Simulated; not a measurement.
**BaPb3: from a guess to a relaxed structure**

The task: take a trial cell of BaPb3 to zero force and stress.

Computed with an electronic-structure code (DFT PBE, scalar-relativistic, plane waves, PAW, unless a step's input says otherwise).

## Step 1: The starting structure

The structure is hexagonal, space group P-6m2 (No. 187). The conventional cell has a = 3.951 Å, b = 3.951 Å, c = 12.821 Å, α = 90.00°, β = 90.00°, γ = 120.00°. Ba (site symmetry -6m2) has 6 Ba at 3.95 Å and 6 Pb at 3.97 Å as nearest neighbours. Around Pb (site symmetry 3m) lie 9 Pb at 3.90 to 3.95 Å and 3 Ba at 3.97 Å. Pb (site symmetry -6m2) has 12 Pb at 3.90 to 3.95 Å as nearest neighbours.

As a file:

```xyz
4
Lattice="3.9513 0.0000 0.0000 -1.9756 3.4219 0.0000 0.0000 0.0000 12.8209" Properties=species:S:1:pos:R:3 pbc="T T T"
Ba    0.0000    0.0000    6.4104
Pb    0.0000    2.2813    9.6629
Pb    0.0000    0.0000    0.0000
Pb    0.0000    2.2813    3.1580
```

The cell is invented: species swapped into a database cell of MgSc3 (P-6m2, No. 187), with Ba on the Mg sites and Pb on the Sc sites. Lengths come from tabulated atomic sizes and are only a guess.

## Step 2: A first look at the guess

input.yaml

```yaml
crystal:
  lattice:
    - [3.95128454, 0.0, 0.0]
    - [-1.97564227, 3.42191279, 0.0]
    - [0.0, 0.0, 12.82088674]
  atoms:
    - { symbol: Ba, position: [0.0, 0.0, 0.5] }
    - { symbol: Pb, position: [0.33333333, 0.66666667, 0.75368041] }
    - { symbol: Pb, position: [0.0, 0.0, 0.0] }
    - { symbol: Pb, position: [0.33333333, 0.66666667, 0.24631959] }
basis:
  ecutwfc: 420
kpoints:
  mp_grid: { grid: [6, 6, 2] }
hamiltonian:
  xc: pbe
scf:
  occupations: { method: gaussian, width: 0.1 }
  lower_state_search: "off"
output:
  forces: true
  stress: true
  eigenvalues: true
```

Command:

```console
dft run input.yaml --threads 1 --pin off --max-ram 2560MiB --backend cpu --events-out ev --progress --plain --runs-dir out
```

The program printed, shortened:

```text
Warning: RAYON_NUM_THREADS=1 ignored (pool sized by the plan → 1); use --threads N
[...]
Pseudopotentials: kind: paw
Pseudopotential: Ba, paw, valence charge 10, recommended cutoff 420 eV (normal), Ba.paw
Pseudopotential: Pb, paw, valence charge 14, recommended cutoff 420 eV (normal), Pb.paw
Functional definition: PBE
[...]
Crystal: 4 atoms, lattice volume = 173.351 Å³
Basis set: ecut = 420 eV, 3415 PW (Γ), exchange–correlation on 54×54×180 points (8 copies of the dense FFT grid, shifted against one another)
Bands: 32, of which v1, the nominal top of the filled ones, is band 26 counted from 1 (25 counted from 0)
Symmetry: 12 space group operations
Space group: P-6m2 (ITA 187), of the structure as read, at distance tolerance 5.6e-5 Å
k-points: 14 of 72 (time reversal used)
[...]
SCF iter   1: F=—  HF=-41668.393229 eV  |F-HF|=—  |Δ(HF+E_count)|=         —  Δρ=2.54e-3  dr2=2.07e-1  ethr=1.77e-3  ⟨swp⟩=10.3  Hψ=2477  notcnv=0
[...]
SCF iter   8: F=-41668.380992 eV  HF=-41668.380992 eV  |F-HF|=3.58e-9  |Δ(HF+E_count)|=   1.34e-9  Δρ=1.41e-6  dr2=7.40e-9  ethr=1.92e-10  ⟨swp⟩=9.2  Hψ=2085  notcnv=0
[...]
SCF converged after 8 iterations
Free energy (F): -41668.380992 eV
[...]
E sigma→0 (E₀):  -41668.366326 eV
Entropy (-TS):   -0.029330 eV (-7.333 meV/atom)
Fermi energy:    7.228092 eV
[...]
--- Forces (eV/Å), atoms counted from 1 ---
  atom   1  Ba     0.00000000    -0.00000000     0.00000000
  atom   2  Pb    -0.00000000     0.00000000     0.15040202
  atom   3  Pb     0.00000000     0.00000000     0.00000000
  atom   4  Pb     0.00000000     0.00000000    -0.15040202
[...]
--- Stress (GPa, compression-positive) ---
       -2.688738       0.000000       0.000000
       -0.000000      -2.688738       0.000000
        0.000000       0.000000      -4.780449
  P = ⅓ Tr σ = -3.3860 GPa (-33.860 kbar)
--- Band table (eV; the first three rows and the last of 14) ---
[...]
```

It took 6 s on 1 thread of Intel Xeon Platinum 8488C (Sapphire Rapids), shared host; peak memory 0.47 GiB.

The probe gives pressure -3.4 GPa, largest force 0.15 eV/Å, gap on this mesh none (metal). The relaxation goes to the converged mesh at once.

## Step 3: Full relaxation

input.yaml, as its differences from that of step 2:

```diff
@@ -13,3 +13,3 @@
 kpoints:
-  mp_grid: { grid: [6, 6, 2] }
+  mp_grid: { grid: [12, 12, 4] }
 hamiltonian:
@@ -18,3 +18,2 @@
   occupations: { method: gaussian, width: 0.1 }
-  lower_state_search: "off"
 output:
@@ -23 +22,10 @@
   eigenvalues: true
+  write_density: true
+  write_potential: true
+  elf: true
+  volumetric_format: npy
+relax:
+  adjacent_minimum: "off"
+  f_tol: 0.01
+  max_steps: 80
+  cell: { stress_tol: 0.05 }
```

Command:

```console
dft run input.yaml --threads 1 --pin off --max-ram 2560MiB --backend cpu --events-out ev --progress --plain --runs-dir out
```

The program printed:

```text
Warning: RAYON_NUM_THREADS=1 ignored (pool sized by the plan → 1); use --threads N
Engine: dft, x86_64-unknown-linux-gnu
[... 4 set-up lines as earlier in the session ...]
  parameter kappa = 0.804
  parameter beta = 0.06672455060314922
  exchange = pbe_x(kappa = kappa, mu = beta*pi^2/3)
  correlation = pbe_c(beta = beta)
Crystal: 4 atoms, lattice volume = 173.351 Å³
Basis set: ecut = 420 eV, 3415 PW (Γ), exchange–correlation on 54×54×180 points (8 copies of the dense FFT grid, shifted against one another)
Bands: 32, of which v1, the nominal top of the filled ones, is band 26 counted from 1 (25 counted from 0)
[... 2 set-up lines as earlier in the session ...]
k-points: 57 of 576 (time reversal used)
Non-local potential: Ba, projectors of the file, l = 0: 3, l = 1: 2, l = 2: 2, l = 3: 2
Non-local potential: Pb, projectors of the file, l = 0: 2, l = 1: 2, l = 2: 2, l = 3: 2
PAW form: soft (Blöchl's): semilocal exchange-correlation on the pseudo side does not see the compensation charge
PAW one-centre angular grid: Ba, 194 points (default); XC on 64 Gauss nodes
PAW one-centre angular grid: Pb, 590 points (default); XC on 64 Gauss nodes
Initial density: superposition of atomic densities (neutral atoms: chi_scale 0, normalization atom), corrected by the library's trained network
Initial wavefunctions: pseudopotential atomic-orbital guess
Functional: x = pbe(κ = 0.804, μ = 0.2195149727645171), c = pbe(β = 0.06672455060314922)
SCF iter   1: F=—  HF=-41668.413370 eV  |F-HF|=—  |Δ(HF+E_count)|=         —  Δρ=2.59e-3  dr2=2.76e-1  ethr=1.77e-3  ⟨swp⟩=9.6  Hψ=9953  notcnv=0
preconditioner: auto → Kerker (q_TF=auto, 2.232 Å⁻¹)  [metal: Δε(μ)=0.013 eV  Ē_g=14.511 eV  σ=0.100 eV  W_gap=0.07  n_scr=38 (ndim 8)  ℏωp=19.9 eV  f_vac=0.000  D(μ)=4.79/eV (n_scr^D=38)]
SCF iter   2: F=—  HF=-41668.401175 eV  |F-HF|=—  |Δ(HF+E_count)|=   1.22e-2  Δρ=1.41e-3  dr2=6.61e-2  ethr=5.30e-4  ⟨swp⟩=1.0  Hψ=2282  notcnv=0  defer=2
SCF iter   3: F=—  HF=-41668.397837 eV  |F-HF|=—  |Δ(HF+E_count)|=   3.34e-3  Δρ=4.14e-4  dr2=2.55e-3  ethr=1.27e-4  ⟨swp⟩=1.4  Hψ=1792  notcnv=0  defer=2
SCF iter   4: F=—  HF=-41668.397697 eV  |F-HF|=—  |Δ(HF+E_count)|=   1.40e-4  Δρ=1.75e-4  dr2=1.74e-4  ethr=4.90e-6  ⟨swp⟩=1.8  Hψ=1853  notcnv=0  defer=2
SCF iter   5: F=—  HF=-41668.397694 eV  |F-HF|=—  |Δ(HF+E_count)|=   3.12e-6  Δρ=4.73e-5  dr2=8.59e-6  ethr=3.34e-7  ⟨swp⟩=2.0  Hψ=2156  notcnv=0  defer=2
SCF iter   6: F=—  HF=-41668.397689 eV  |F-HF|=—  |Δ(HF+E_count)|=   5.24e-6  Δρ=1.21e-5  dr2=1.18e-6  ethr=1.65e-8  ⟨swp⟩=2.8  Hψ=3345  notcnv=0  defer=6
SCF iter   7: F=—  HF=-41668.397689 eV  |F-HF|=—  |Δ(HF+E_count)|=   9.47e-8  Δρ=4.98e-6  dr2=1.46e-7  ethr=2.28e-9  ⟨swp⟩=1.2  Hψ=1818  notcnv=0  defer=6
SCF iter   8: F=-41668.397689 eV  HF=-41668.397689 eV  |F-HF|=4.98e-9  |Δ(HF+E_count)|=   1.37e-9  Δρ=1.42e-6  dr2=1.07e-8  ethr=1.92e-10  ⟨swp⟩=12.6  Hψ=13525  notcnv=0
SCF 1 converged in 8 iterations: F = -41668.397689 eV  dr2 = 1.07e-8
relax step   1: F+E_penalty+E_count = -41668.39768903 eV  Δ(F+E_penalty+E_count) = +0.000e0 eV  max|allowed force component| = 2.088e-1 eV/Å  Δτ_max = 0.0000 Å  P = -3.642 GPa  Ω = 173.351 Å³  (8 SCF iters, dr2 threshold 1.00e-7 eV, accepted)
Crystal: 4 atoms, lattice volume = 157.877 Å³
Basis set: ecut = 420 eV, 3125 PW (Γ), exchange–correlation on 54×54×180 points (8 copies of the dense FFT grid, shifted against one another)
Initial density: handed on by an earlier stage of this run
Initial wavefunctions: those handed on with the density
SCF iter   1: F=—  HF=-41669.239854 eV  |F-HF|=—  |Δ(HF+E_count)|=         —  Δρ=1.31e-2  dr2=7.79e0  ethr=3.10e-3  ⟨swp⟩=10.1  Hψ=9289  notcnv=0
preconditioner: auto → Kerker (q_TF=auto, 2.267 Å⁻¹)  [metal: Δε(μ)=0.032 eV  Ē_g=14.335 eV  σ=0.100 eV  W_gap=0.18  n_scr=38 (ndim 8)  ℏωp=20.9 eV  f_vac=0.000  D(μ)=3.15/eV (n_scr^D=12)]
SCF iter   2: F=—  HF=-41668.921499 eV  |F-HF|=—  |Δ(HF+E_count)|=   3.18e-1  Δρ=7.37e-3  dr2=2.68e0  ethr=3.10e-3  ⟨swp⟩=2.7  Hψ=2498  notcnv=0  defer=41
SCF iter   3: F=—  HF=-41668.767585 eV  |F-HF|=—  |Δ(HF+E_count)|=   1.54e-1  Δρ=1.58e-3  dr2=1.35e-2  ethr=3.10e-3  ⟨swp⟩=2.7  Hψ=2299  notcnv=0  defer=43
SCF iter   4: F=—  HF=-41668.766695 eV  |F-HF|=—  |Δ(HF+E_count)|=   8.90e-4  Δρ=5.63e-4  dr2=4.82e-3  ethr=2.59e-5  ⟨swp⟩=2.1  Hψ=2603  notcnv=0  defer=52
SCF iter   5: F=—  HF=-41668.766413 eV  |F-HF|=—  |Δ(HF+E_count)|=   2.82e-4  Δρ=1.87e-4  dr2=1.60e-4  ethr=9.27e-6  ⟨swp⟩=1.3  Hψ=1797  notcnv=0  defer=52
SCF iter   6: F=—  HF=-41668.766425 eV  |F-HF|=—  |Δ(HF+E_count)|=   1.19e-5  Δρ=4.83e-5  dr2=1.08e-5  ethr=3.08e-7  ⟨swp⟩=2.4  Hψ=2822  notcnv=0  defer=52
SCF iter   7: F=—  HF=-41668.766427 eV  |F-HF|=—  |Δ(HF+E_count)|=   1.95e-6  Δρ=1.59e-5  dr2=8.18e-7  ethr=2.08e-8  ⟨swp⟩=2.3  Hψ=2557  notcnv=0  defer=52
SCF iter   8: F=-41668.766427 eV  HF=-41668.766427 eV  |F-HF|=3.74e-9  |Δ(HF+E_count)|=   1.39e-7  Δρ=4.80e-6  dr2=5.96e-8  ethr=7.69e-10  ⟨swp⟩=16.0  Hψ=17279  notcnv=0
SCF 2 converged in 8 iterations: F = -41668.766427 eV  dr2 = 5.96e-8
relax step   2: F+E_penalty+E_count = -41668.76642709 eV  Δ(F+E_penalty+E_count) = -3.687e-1 eV  max|allowed force component| = 1.743e-1 eV/Å  Δτ_max = 0.0609 Å  P = -2.437 GPa  Ω = 157.877 Å³  energy of the carried Pulay correction = +1.333e-3 eV  (8 SCF iters, dr2 threshold 4.00e-7 eV, accepted)
Crystal: 4 atoms, lattice volume = 144.717 Å³
Basis set: ecut = 420 eV, 2847 PW (Γ), exchange–correlation on 54×54×180 points (8 copies of the dense FFT grid, shifted against one another)
SCF iter   1: F=—  HF=-41669.351633 eV  |F-HF|=—  |Δ(HF+E_count)|=         —  Δρ=1.31e-2  dr2=6.38e0  ethr=3.10e-3  ⟨swp⟩=11.1  Hψ=10379  notcnv=0
preconditioner: auto → Kerker (q_TF=auto, 2.300 Å⁻¹)  [metal: Δε(μ)=0.025 eV  Ē_g=14.472 eV  σ=0.100 eV  W_gap=0.14  n_scr=38 (ndim 8)  ℏωp=21.8 eV  f_vac=0.000  D(μ)=3.71/eV (n_scr^D=24)]
SCF iter   2: F=—  HF=-41669.071887 eV  |F-HF|=—  |Δ(HF+E_count)|=   2.80e-1  Δρ=7.03e-3  dr2=1.99e0  ethr=3.10e-3  ⟨swp⟩=2.6  Hψ=2517  notcnv=0  defer=47
SCF iter   3: F=—  HF=-41668.950587 eV  |F-HF|=—  |Δ(HF+E_count)|=   1.21e-1  Δρ=1.42e-3  dr2=1.67e-2  ethr=3.10e-3  ⟨swp⟩=2.5  Hψ=2214  notcnv=0  defer=48
SCF iter   4: F=—  HF=-41668.948370 eV  |F-HF|=—  |Δ(HF+E_count)|=   2.22e-3  Δρ=5.06e-4  dr2=1.81e-3  ethr=3.21e-5  ⟨swp⟩=1.9  Hψ=2401  notcnv=0  defer=53
SCF iter   5: F=—  HF=-41668.948230 eV  |F-HF|=—  |Δ(HF+E_count)|=   1.40e-4  Δρ=1.48e-4  dr2=4.12e-5  ethr=3.49e-6  ⟨swp⟩=2.2  Hψ=3023  notcnv=0  defer=53
SCF iter   6: F=—  HF=-41668.948232 eV  |F-HF|=—  |Δ(HF+E_count)|=   2.03e-6  Δρ=4.00e-5  dr2=3.23e-6  ethr=7.92e-8  ⟨swp⟩=2.2  Hψ=2936  notcnv=0  defer=53
SCF iter   7: F=-41668.948233 eV  HF=-41668.948233 eV  |F-HF|=5.46e-8  |Δ(HF+E_count)|=   4.85e-7  Δρ=1.12e-5  dr2=2.72e-7  ethr=7.69e-10  ⟨swp⟩=17.7  Hψ=20113  notcnv=0
SCF 3 converged in 7 iterations: F = -41668.948233 eV  dr2 = 2.72e-7
  Residual-converged pass: ⟨swp⟩=1.0  Hψ=2053  notcnv=0  max |occ|·‖R‖ = 7.0e-9 eV (tolerance 1.0e-8 eV)  dr2=2.72e-7  dr2_onsite=1.10e-8  max |Δocc| = 9.9e-11
relax step   3: F+E_penalty+E_count = -41668.94823277 eV  Δ(F+E_penalty+E_count) = -1.818e-1 eV  max|allowed force component| = 1.766e-2 eV/Å  Δτ_max = 0.0755 Å  P = -0.465 GPa  Ω = 144.717 Å³  energy of the carried Pulay correction = +2.651e-3 eV  (7 SCF iters, dr2 threshold 4.00e-7 eV, accepted)
[... 12 lines left out ...]
relax step   4: F+E_penalty+E_count = -41668.96588374 eV  Δ(F+E_penalty+E_count) = -1.765e-2 eV  max|allowed force component| = 7.403e-2 eV/Å  Δτ_max = 0.0163 Å  P = +0.719 GPa  Ω = 140.123 Å³  energy of the carried Pulay correction = +3.159e-3 eV  (6 SCF iters, dr2 threshold 4.00e-7 eV, accepted)
[... 12 lines left out ...]
relax step   5: F+E_penalty+E_count = -41668.97299013 eV  Δ(F+E_penalty+E_count) = -7.106e-3 eV  max|allowed force component| = 1.044e-1 eV/Å  Δτ_max = 0.0595 Å  P = +0.323 GPa  Ω = 142.679 Å³  energy of the carried Pulay correction = +2.873e-3 eV  (6 SCF iters, dr2 threshold 4.00e-7 eV, accepted)
[... 12 lines left out ...]
relax step   6: F+E_penalty+E_count = -41668.97863758 eV  Δ(F+E_penalty+E_count) = -5.647e-3 eV  max|allowed force component| = 7.561e-3 eV/Å  Δτ_max = 0.0286 Å  P = +0.016 GPa  Ω = 144.962 Å³  energy of the carried Pulay correction = +2.625e-3 eV  (6 SCF iters, dr2 threshold 4.00e-7 eV, accepted)
[... 11 lines left out ...]
relax step   7: F+E_penalty+E_count = -41668.97874155 eV  Δ(F+E_penalty+E_count) = -1.040e-4 eV  max|allowed force component| = 9.206e-6 eV/Å  Δτ_max = 0.0018 Å  P = +0.004 GPa  Ω = 144.897 Å³  energy of the carried Pulay correction = +2.632e-3 eV  (6 SCF iters, dr2 threshold 1.33e-8 eV, accepted)
Basis set: ecut = 420 eV, 2881 PW (Γ), exchange–correlation on 54×54×150 points (8 copies of the dense FFT grid, shifted against one another)
Initial wavefunctions: pseudopotential atomic-orbital guess (no wavefunctions were taken with the density)
iter 1 solved again at ethr=1.99e-6 eV; its pass at ethr=3.10e-3 eV (dr2=1.04e-3 eV) is discarded
SCF iter   1: F=—  HF=-41668.977321 eV  |F-HF|=—  |Δ(HF+E_count)|=         —  Δρ=1.46e-4  dr2=5.21e-6  ethr=1.99e-6  ⟨swp⟩=2.4  Hψ=13912  notcnv=0
eigensolver tolerance schedule: the retry pair's looser diagonalisation over-reported the residual by 197.71 of it (diagonalisation noise at 0.15 of the residual, at the tolerance the schedule requests for it); recorded, not acted on — ethr = c·dr2/N_el stays at c = 1.0e-1
preconditioner: auto → Kerker (q_TF=auto, 2.300 Å⁻¹)  [metal: Δε(μ)=0.020 eV  Ē_g=14.696 eV  σ=0.100 eV  W_gap=0.11  n_scr=38 (ndim 8)  ℏωp=21.8 eV  f_vac=0.000  D(μ)=2.88/eV (n_scr^D=12)]
SCF iter   2: F=—  HF=-41668.977323 eV  |F-HF|=—  |Δ(HF+E_count)|=   2.61e-6  Δρ=7.59e-5  dr2=1.31e-6  ethr=1.00e-8  ⟨swp⟩=2.3  Hψ=3318  notcnv=0
SCF iter   3: F=—  HF=-41668.977326 eV  |F-HF|=—  |Δ(HF+E_count)|=   2.28e-6  Δρ=8.10e-6  dr2=3.12e-8  ethr=2.51e-9  ⟨swp⟩=2.0  Hψ=3224  notcnv=0
SCF iter   4: F=—  HF=-41668.977326 eV  |F-HF|=—  |Δ(HF+E_count)|=   1.80e-8  Δρ=6.98e-7  dr2=6.87e-10  ethr=6.01e-11  ⟨swp⟩=2.0  Hψ=3266  notcnv=0
SCF iter   5: F=—  HF=-41668.977326 eV  |F-HF|=—  |Δ(HF+E_count)|=  5.82e-11  Δρ=2.00e-7  dr2=9.05e-11  ethr=1.00e-12  ⟨swp⟩=8.9  Hψ=11698  notcnv=0
SCF iter   6: F=-41668.977326 eV  HF=-41668.977326 eV  |F-HF|=1.46e-11  |Δ(HF+E_count)|=    0.00e0  Δρ=6.00e-8  dr2=9.88e-12  ethr=1.00e-12  ⟨swp⟩=6.0  Hψ=8455  notcnv=0
SCF 8 converged in 6 iterations: F = -41668.977326 eV  dr2 = 9.88e-12
relax step   8: F+E_penalty+E_count = -41668.97732558 eV  Δ(F+E_penalty+E_count) = +1.416e-3 eV  max|allowed force component| = 2.923e-5 eV/Å  Δτ_max = 0.0000 Å  P = -0.006 GPa  Ω = 144.897 Å³  stress off target by 6.90e-3 GPa  SCF on the basis re-selected at this cell (its energy is not comparable with the rows above)  (6 SCF iters)
basis re-selected at this cell: Δ(F+E_penalty+E_count) = +1.416e-3 eV, ΔP = -0.010 GPa vs the last step (what re-selecting the basis moved, of the pressure what is left beyond the Pulay correction that the steps carried, after the strain that the cell walked since its last selection, with what the two solves' SCF thresholds leave and, on support functions, any second-order correction that the steps lacked; it is no measure of the basis error at this ecutwfc). The dense FFT grid was sized anew with the basis: this SCF ran on 27×27×75 points, the steps before it on 27×27×90, so part of this shift can come from that change (see relax.cell in the input reference). This SCF's stress stands 6.90e-3 GPa from its target on what of the cell is left free (relax.cell.stress_tol is 5.00e-2 GPa) and its largest allowed force component is 2.92e-5 eV/Å (relax.f_tol is 1.00e-2 eV/Å): within both
SCF converged after 6 iterations
Free energy (F): -41668.977326 eV
Harris-Foulkes:  -41668.977326 eV  (|F-HF|=1.46e-11)
Internal energy: -41668.962945 eV  (E = F + TS)
E sigma→0 (E₀):  -41668.970135 eV
Entropy (-TS):   -0.014380 eV (-3.595 meV/atom)
Fermi energy:    9.332192 eV
--- Per-component energies (eV) ---
  E_band       = -220.957912
  E_kinetic    = 1034.341109
  E_local      = -3991.667793  (includes V_loc(G=0)·N_el)
  E_nonlocal   = 1106.028229
  E_hartree    = 1602.014614
  E_xc         = -828.650663
  E_vxc        = -531.017513  (∫ρ·V_xc dr)
  E_paw        = -36444.172384  (= ΣΔE_a)
  E_vpaw       = -1042.671317  (= ΣTr[D̂ρ^β])
  E_aug_tail   = 0.000140  (compensation charges beyond the density's cutoff)
  E_ewald      = -4146.856198
  E_smearing   = -0.014380  (= −TS)
  E_closure    = -0.000000  (closes the sum)
  Σ components = -41668.977326   (vs F -41668.977326, Δ=0.00e0)
--- Forces (eV/Å), atoms counted from 1 ---
  atom   1  Ba     0.00000000    -0.00000000     0.00000000
  atom   2  Pb     0.00000000     0.00000000    -0.00002923
  atom   3  Pb     0.00000000     0.00000000     0.00000000
  atom   4  Pb     0.00000000     0.00000000     0.00002923
  max |Σ_I F_I| component: 1.02e-16 eV/Å
--- Stress (GPa, compression-positive) ---
       -0.006900       0.000000       0.000000
        0.000000      -0.006900       0.000000
        0.000000       0.000000      -0.005193
  P = ⅓ Tr σ = -0.0063 GPa (-0.063 kbar)
--- Band table (eV; the first three rows and the last of 57) ---
  k-point 0: bands = ["-19.1717", "-7.7390", "-7.7390", "-7.7189", "-7.7118", "-7.7118", "-7.5231", "-7.5231", "-7.5047", "-7.5047", "-7.4882", "-7.4811", "-7.4300", "-7.4300", "-7.4067", "-7.4067", "-4.5383", "-3.8418", "-3.8418", "-1.3475", "0.1167", "1.5104", "7.2453", "7.5905", "10.1971", "11.3927", "11.3927", "12.8944", "12.8944", "12.9763", "12.9763", "13.3651"]
  k-point 1: bands = ["-19.1717", "-7.7389", "-7.7389", "-7.7189", "-7.7118", "-7.7118", "-7.5229", "-7.5229", "-7.5051", "-7.5051", "-7.4872", "-7.4821", "-7.4296", "-7.4296", "-7.4070", "-7.4070", "-4.5391", "-3.8418", "-3.8418", "-1.3047", "-0.0253", "1.6671", "6.5962", "8.3736", "10.1146", "11.4025", "11.4025", "12.6388", "12.6388", "13.0259", "13.3474", "13.3474"]
  k-point 2: bands = ["-19.1717", "-7.7389", "-7.7389", "-7.7189", "-7.7119", "-7.7119", "-7.5227", "-7.5227", "-7.5055", "-7.5055", "-7.4853", "-7.4840", "-7.4291", "-7.4291", "-7.4072", "-7.4072", "-4.5398", "-3.8418", "-3.8418", "-1.2558", "-0.1566", "1.8107", "6.2721", "8.9042", "9.9649", "11.4129", "11.4129", "12.5298", "12.5298", "12.7311", "13.7186", "13.7186"]
  k-point 56: bands = ["-19.0037", "-7.7654", "-7.7192", "-7.7001", "-7.6956", "-7.6783", "-7.4931", "-7.4840", "-7.4835", "-7.4786", "-7.4743", "-7.4681", "-7.4344", "-7.4106", "-7.4081", "-7.4073", "-4.7171", "-4.6853", "-4.1716", "1.6461", "1.6660", "1.9582", "6.8584", "7.1015", "7.2585", "8.1406", "9.0563", "9.1427", "9.5089", "11.0572", "11.1968", "11.3097"]
--- Relaxed structure (7 steps of the walk, 7 accepted, 1 SCFs on fresh bases) ---
  F+E_penalty+E_count = -41668.97732558 eV   max|allowed force component| = 2.923e-5 eV/Å   (the final SCF, on the basis selected at the relaxed cell)
  cell:  # Å, volume = 144.8974 Å³
    - [3.888489347940771, 5.0952690756263625e-33, 0.0]
    - [-1.9442446739703856, 3.367530557661895, 0.0]
    - [0.0, 0.0, 11.065423440818645]
  atoms:
    - { symbol: Ba, position: [-1.8503717008154222e-17, -9.25185860747468e-18, 0.49999999999999994] }
    - { symbol: Pb, position: [0.33333333333333326, 0.6666666666666665, 0.7655905034524392] }
    - { symbol: Pb, position: [-1.8503717008154222e-17, -9.251858607474689e-18, -1.3530448487347036e-19] }
    - { symbol: Pb, position: [0.33333333333333326, 0.6666666666666665, 0.2344094965475607] }
```

It took 4 min on 1 thread of Intel Xeon Platinum 8488C (Sapphire Rapids), shared host; peak memory 0.65 GiB.

Relaxation path:

```
step  E - E(step 1) (eV/cell)  largest force component (eV/Å)  pressure (GPa)  volume (Å³)
   1                   0.0000                          0.2088           -3.64       173.35
   2                  -0.3687                          0.1743           -2.44       157.88
   3                  -0.5505                          0.0177           -0.46       144.72
   4                  -0.5682                          0.0740            0.72       140.12
   5                  -0.5753                          0.1044            0.32       142.68
   6                  -0.5809                          0.0076            0.02       144.96
   7                  -0.5811                          0.0000            0.00       144.90
   8                  -0.5796                          0.0000           -0.01       144.90
```

Step 1 is the start. Step 8 repeats the geometry before it on a plane-wave basis chosen anew for that cell, so its energy need not be comparable with the rows above.

|  | before | after | change |
| --- | --- | --- | --- |
| a (Å) | 3.951 | 3.888 | -1.6 % |
| b (Å) | 3.951 | 3.888 | -1.6 % |
| c (Å) | 12.821 | 11.065 | -13.7 % |
| volume (Å³/atom) | 43.34 | 36.22 | -16.4 % |
| shortest distance (Å) | 3.896 | 3.430 | -11.9 % |
| space group (0.01 Å) | P-6m2 | P-6m2 | same |

The run keeps the 12 symmetry operations of the start, so it could not have lowered the symmetry.

Density in a lattice plane of the grid's cell (edges 3.89 and 11.07 Å, at 1.000 of the third edge), which holds Ba and Pb.

Ten even steps from '0' (0.05 e/Å³) to '9' (10.33 e/Å³):
```
31000001
00000000
00000000
00000000
00000000
00000000
00000000
00000000
11000001
01000001
11000001
00000000
00000000
00000000
00000000
00000000
00000000
00000000
31000001
94000004
```
Columns run along the first of these edges and rows up along the second, over one cell in 8 and 20 even steps from the bottom left corner. Atoms in the plane (fractional): Ba at (1.00, 0.50), Pb at (1.00, 1.00).

ELF in the same plane.

Ten even steps from ' ' (0.00) to '@' (0.85):
```
::====::..::====
====--::::::--==
::::::------::::
::::----==----::
::::--======--::
..::--======--::
    ..--==--..  
%%##::..::..::##
##@@%%......%%@@
  ==@@--  --@@==
##@@%%......%%@@
%%##::..::..::##
    ..--==--..  
..::--======--::
::::--======--::
::::----==----::
::::::------::::
====--::::::--==
::====::..::====
  ..==--..--==..
```
Columns run along the first of these edges and rows up along the second, over one cell in 8 and 20 even steps from the bottom left corner. Atoms in the plane (fractional): Ba at (1.00, 0.50), Pb at (1.00, 1.00).

Both are smooth fields of the valence electrons: close to the nuclei they are not physical.

Maxima of ELF outside the ion cores: 0.54 between the atoms, 1.8 Å from Pb.

(Part 1 of 2 ends here.)
